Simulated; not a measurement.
# F3HOSW: single points with varied inputs, part 2 of 2

Gaussian basis; the settings change from run to run.

### 7 r2SCAN50/def2-TZVPD

This run has multiplicity 3.

Input file in.yaml:

```yaml
crystal:
  periodic: [false, false, false]
  atoms:
    - {symbol: O, position_ang: [0.378075, -1.432092, 0.430968]}
    - {symbol: W, position_ang: [0.082727, 0.335796, -0.102623]}
    - {symbol: F, position_ang: [1.919990, 0.491729, -0.212678]}
    - {symbol: F, position_ang: [-1.567212, -0.282487, -0.718076]}
    - {symbol: F, position_ang: [-0.001071, 1.467103, -1.570736]}
    - {symbol: S, position_ang: [-0.442592, 1.448964, 1.600312]}
    - {symbol: H, position_ang: [-0.308717, -2.097013, 0.527034]}
basis:
  gaussian: {orbitals: def2-TZVPD}
magnetization: {spin_polarized: true, initial_magnetization: 2}
hamiltonian: {xc: {name: r2SCAN50}}
output: {forces: true}
```

On the command line:

```console
dft run in.yaml --threads 4 --pin off --events-out ev --progress --plain --max-ram 10444MiB
```

What it wrote (excerpt; [...] marks lines left out):

```text
Functional definition: r2SCAN50
  name "r2SCAN50"
  cite "Bursch, Neugebauer, Ehlert & Grimme, J. Chem. Phys. 156, 134105 (2022) doi:10.1063/5.0086040"
  cite "Furness, Kaplan, Ning, Perdew & Sun, J. Phys. Chem. Lett. 11, 8208 (2020) doi:10.1021/acs.jpclett.0c02405"
  cite "Furness, Kaplan, Ning, Perdew & Sun, J. Phys. Chem. Lett. 11, 9248 (2020) doi:10.1021/acs.jpclett.0c03077"
  parent r2scan
[...]
1735 factors; their error is unknown
[...]
mean field -22873.06940338 eV, -840.5697966509 hartree, gradient 1.7e-7 eV, S^2 2.011851; 6 other end points of the search recorded, 0 dependent functions left out
[...]
reference -22873.06942238 eV, -840.5697973493 hartree; 34, 32 occupied and 224, 226 virtual orbitals, 1735 factors
Total energy: -22873.06942238 eV, -840.5697973493 hartree
Atom 0 at     0.378075    -1.432092     0.430968 Å, force    -0.231110    -0.324090     0.342076 eV/Å
Atom 1 at     0.082727     0.335796    -0.102623 Å, force     0.836786    -2.702589    -3.476794 eV/Å
Atom 2 at     1.919990     0.491729    -0.212678 Å, force     0.639534     0.220029    -0.194957 eV/Å
Atom 3 at    -1.567212    -0.282487    -0.718076 Å, force    -0.217658    -0.178306    -0.350806 eV/Å
Atom 4 at    -0.001071     1.467103    -1.570736 Å, force    -0.056311     0.040701    -0.246974 eV/Å
Atom 5 at    -0.442592     1.448964     1.600312 Å, force    -1.080522     2.512014     4.132910 eV/Å
Atom 6 at    -0.308717    -2.097013     0.527034 Å, force     0.109280     0.432240    -0.205456 eV/Å
Dipole moment:    -0.297078    -0.097762     0.658240 e Å
```

Wall time 3 min (4 threads of AMD EPYC, shared host); peak memory 1.7 GiB.

Largest force 4.956 eV/Å, dipole 3.50 D, ⟨S²⟩ 2.012.

### 8 SPW92/x2c-TZVPPall

Options: atoms shaken by 0.15 Å.

Input file in.yaml:

```yaml
crystal:
  periodic: [false, false, false]
  atoms:
    - {symbol: O, position_ang: [0.588283, -1.303354, 0.104579]}
    - {symbol: W, position_ang: [0.159805, 0.406967, -0.318503]}
    - {symbol: F, position_ang: [2.138315, 0.521565, -0.041122]}
    - {symbol: F, position_ang: [-1.494063, -0.520444, -0.804529]}
    - {symbol: F, position_ang: [-0.218278, 1.466468, -1.676982]}
    - {symbol: S, position_ang: [-0.454699, 1.580245, 1.519746]}
    - {symbol: H, position_ang: [-0.078600, -2.091347, 0.598270]}
basis:
  gaussian: {orbitals: x2c-TZVPPall}
hamiltonian: {xc: {name: SPW92}}
output: {forces: true}
```

Same command.

What it wrote (excerpt; [...] marks lines left out):

```text
Functional definition: SPW92
  name "SPW92"
  cite "Dirac, Proc. Camb. Phil. Soc. 26, 376 (1930) doi:10.1017/S0305004100016108"
  cite "Slater, Phys. Rev. 81, 385 (1951) doi:10.1103/PhysRev.81.385"
  cite "Perdew & Wang, Phys. Rev. B 45, 13244 (1992) doi:10.1103/PhysRevB.45.13244"
[...]
1761 factors; their error is unknown
[...]
mean field -460058.58531108 eV, -16906.8411712730 hartree, gradient 7.2e-5 eV, S^2 0.000000; 0 other end points of the search recorded, 0 dependent functions left out
[...]
reference -460058.58537698 eV, -16906.8411736947 hartree; 63, 63 occupied and 214, 214 virtual orbitals, 1761 factors
Total energy: -460058.58537698 eV, -16906.8411736947 hartree
Relativity: scalar
Atom 0 at     0.588283    -1.303354     0.104579 Å, force    -2.324653    -4.307501     2.560378 eV/Å
Atom 1 at     0.159805     0.406967    -0.318503 Å, force     0.495738    -0.285053     5.716443 eV/Å
Atom 2 at     2.138315     0.521565    -0.041122 Å, force    -3.032593     0.599458    -1.196115 eV/Å
Atom 3 at    -1.494063    -0.520444    -0.804529 Å, force     1.458868     1.425599     0.443080 eV/Å
Atom 4 at    -0.218278     1.466468    -1.676982 Å, force     0.045083     1.386561    -2.175953 eV/Å
Atom 5 at    -0.454699     1.580245     1.519746 Å, force     0.825757    -2.100361    -3.054127 eV/Å
Atom 6 at    -0.078600    -2.091347     0.598270 Å, force     2.531800     3.281297    -2.293706 eV/Å
Dipole moment:    -0.132633    -0.302851     0.082240 e Å
```

Wall time 9.5 s (4 threads of AMD EPYC, shared host); peak memory 0.59 GiB.

Largest force 5.745 eV/Å, dipole 1.64 D.

### 9 rPW86-PBE/def2-SVP

This run has charge +1, multiplicity 2, D3(BJ) with three-body dispersion.

Input file in.yaml:

```yaml
crystal:
  periodic: [false, false, false]
  atoms:
    - {symbol: O, position_ang: [0.378075, -1.432092, 0.430968]}
    - {symbol: W, position_ang: [0.082727, 0.335796, -0.102623]}
    - {symbol: F, position_ang: [1.919990, 0.491729, -0.212678]}
    - {symbol: F, position_ang: [-1.567212, -0.282487, -0.718076]}
    - {symbol: F, position_ang: [-0.001071, 1.467103, -1.570736]}
    - {symbol: S, position_ang: [-0.442592, 1.448964, 1.600312]}
    - {symbol: H, position_ang: [-0.308717, -2.097013, 0.527034]}
basis:
  gaussian: {orbitals: def2-SVP}
total_charge: 1
magnetization: {spin_polarized: true, initial_magnetization: 1}
hamiltonian: {xc: {name: rPW86-PBE}, dispersion: d3bjatm}
output: {forces: true}
```

Same command.

What it wrote (excerpt; [...] marks lines left out):

```text
Functional definition: rPW86-PBE
  name "rPW86-PBE"
  cite "Murray, Lee & Langreth, J. Chem. Theory Comput. 5, 2754 (2009) doi:10.1021/ct900365q"
  cite "Perdew, Burke & Ernzerhof, Phys. Rev. Lett. 77, 3865 (1996) doi:10.1103/PhysRevLett.77.3865"
  parent pbe
[...]
1157 factors; their error is unknown
[...]
mean field -22889.91634420 eV, -841.1889103067 hartree, gradient 6.4e-6 eV, S^2 0.756554; 6 other end points of the search recorded, 0 dependent functions left out
[...]
reference -22889.91649593 eV, -841.1889158829 hartree; 33, 32 occupied and 78, 79 virtual orbitals, 1157 factors
Total energy: -22890.09038908 eV, -841.1953063382 hartree
Atom 0 at     0.378075    -1.432092     0.430968 Å, force     0.751502     0.534510     0.715995 eV/Å
Atom 1 at     0.082727     0.335796    -0.102623 Å, force     1.055934    -1.547723    -4.171787 eV/Å
Atom 2 at     1.919990     0.491729    -0.212678 Å, force     0.317670    -0.011424     0.064892 eV/Å
Atom 3 at    -1.567212    -0.282487    -0.718076 Å, force    -0.254140    -0.143106     0.020294 eV/Å
Atom 4 at    -0.001071     1.467103    -1.570736 Å, force    -0.093985     0.316481     0.012029 eV/Å
Atom 5 at    -0.442592     1.448964     1.600312 Å, force    -0.946131     2.042100     3.401898 eV/Å
Atom 6 at    -0.308717    -2.097013     0.527034 Å, force    -0.830850    -1.190837    -0.043321 eV/Å
Dipole moment:    -0.309124    -0.257822     0.705924 e Å
```

It took 28 s on 4 threads of AMD EPYC, shared host; peak memory 0.46 GiB.

Largest force 4.573 eV/Å, ⟨S²⟩ 0.757.

### 10 wB97X/ANO-RCC-VTZP

Options: a grid of angular degree 47, relativity set to none.

in.yaml: that of step 9 with these lines changed.

```diff
@@ -11,6 +11,4 @@
 basis:
-  gaussian: {orbitals: def2-SVP}
-total_charge: 1
-magnetization: {spin_polarized: true, initial_magnetization: 1}
-hamiltonian: {xc: {name: rPW86-PBE}, dispersion: d3bjatm}
+  gaussian: {orbitals: ANO-RCC-VTZP, final_grid: {core_spheres: 20, valence_spheres: 16, degree: 47}}
+hamiltonian: {xc: {name: wB97X}, pseudopotentials: {relativity: none}}
 output: {forces: true}
```

The command is unchanged.

What it wrote (excerpt; [...] marks lines left out):

```text
Functional definition: wB97X
  name "wB97X"
  cite "Chai & Head-Gordon, J. Chem. Phys. 128, 084106 (2008) doi:10.1063/1.2834918"
  cite "Becke, J. Chem. Phys. 107, 8554 (1997) doi:10.1063/1.475007"
[...]
  # The coefficients of nought are those of the uniform gas.
[...]
      + exact_x_lr(omega)
[...]
      + integral(e_c_pw_opposite_spin*poly(b97_u_opposite, 1, cos1, cos2, cos3, cos4))
1996 factors; integrals over basis functions are off by at most 7.6e-4 eV
346 factors; integrals over basis functions are off by at most 1.3e-5 eV
[...]
a density is far from that of the atoms, so the factors are made again for it
2109 factors; integrals over basis functions are off by at most 7.2e-4 eV
353 factors; integrals over basis functions are off by at most 6.4e-6 eV
mean field -388426.63207484 eV, -14274.4154437229 hartree, gradient 1.6e-5 eV, S^2 0.000000; 0 other end points of the search recorded, 0 dependent functions left out
[...]
reference -388426.63201845 eV, -14274.4154416508 hartree; 63, 63 occupied and 209, 209 virtual orbitals, 2109 factors
WARN: the results are in doubt because the basis set is contracted for relativity, which is off
Total energy: -388426.63201845 eV, -14274.4154416508 hartree
Atom 0 at     0.378075    -1.432092     0.430968 Å, force   -11.485717    18.588442     2.080015 eV/Å
Atom 1 at     0.082727     0.335796    -0.102623 Å, force     2.666675   -15.158691    -0.572671 eV/Å
Atom 2 at     1.919990     0.491729    -0.212678 Å, force   -11.729654     3.589375     6.284796 eV/Å
Atom 3 at    -1.567212    -0.282487    -0.718076 Å, force     5.625762     7.806213     7.514844 eV/Å
Atom 4 at    -0.001071     1.467103    -1.570736 Å, force    -1.136574    -1.081978    12.662461 eV/Å
Atom 5 at    -0.442592     1.448964     1.600312 Å, force     9.198872   -19.318270   -27.666760 eV/Å
Atom 6 at    -0.308717    -2.097013     0.527034 Å, force     6.860636     5.574909    -0.302685 eV/Å
Dipole moment:    -0.305992    -0.138917     0.644735 e Å
In doubt: the basis set is contracted for relativity, which is off
```

Wall time 3.2 min (4 threads of AMD EPYC, shared host); peak memory 1.7 GiB.

Largest force 34.975 eV/Å, dipole 3.49 D. The log holds a warning on this run.

### 11 The runs in one table

```csv
level,charge,multiplicity,geometry,functions,energy (eV),time
wB97X/def2-SVPD,0,1,shaken,162,-22866.948,8.6 s
RPBE/def2-mTZVP,0,1,shaken,142,-22886.812,4.2 s
HSE06/def2-mTZVP,1,2,relaxed,142,-22859.587,7.5 s
B3LYP/def2-TZVPP,1,2,scaled,236,-22876.480,41 s
B3LYP5/def2-SVP,0,1,"shaken, point charge",111,-22864.204,3.2 s
r2SCAN50/def2-TZVPD,0,3,relaxed,258,-22873.069,3 min
SPW92/x2c-TZVPPall,0,1,shaken,277,-460058.585,9.5 s
rPW86-PBE/def2-SVP,1,2,relaxed,111,-22890.090,28 s
wB97X/ANO-RCC-VTZP,0,1,relaxed,272,-388426.632,3.2 min
```

### 12 Summary of results

The summary covers parts 1 to 2.

| quantity | value |
| --- | --- |
| runs | 9 |
| quickest | B3LYP5/def2-SVP, 3.2 s |
| slowest | wB97X/ANO-RCC-VTZP, 3.2 min |

**Reading.** The runs differ in state or geometry as well as level, so their energies can't be set against each other. Run time spans a factor of 60, from B3LYP5/def2-SVP to wB97X/ANO-RCC-VTZP. The jobs differ in tasks and options as well as level.
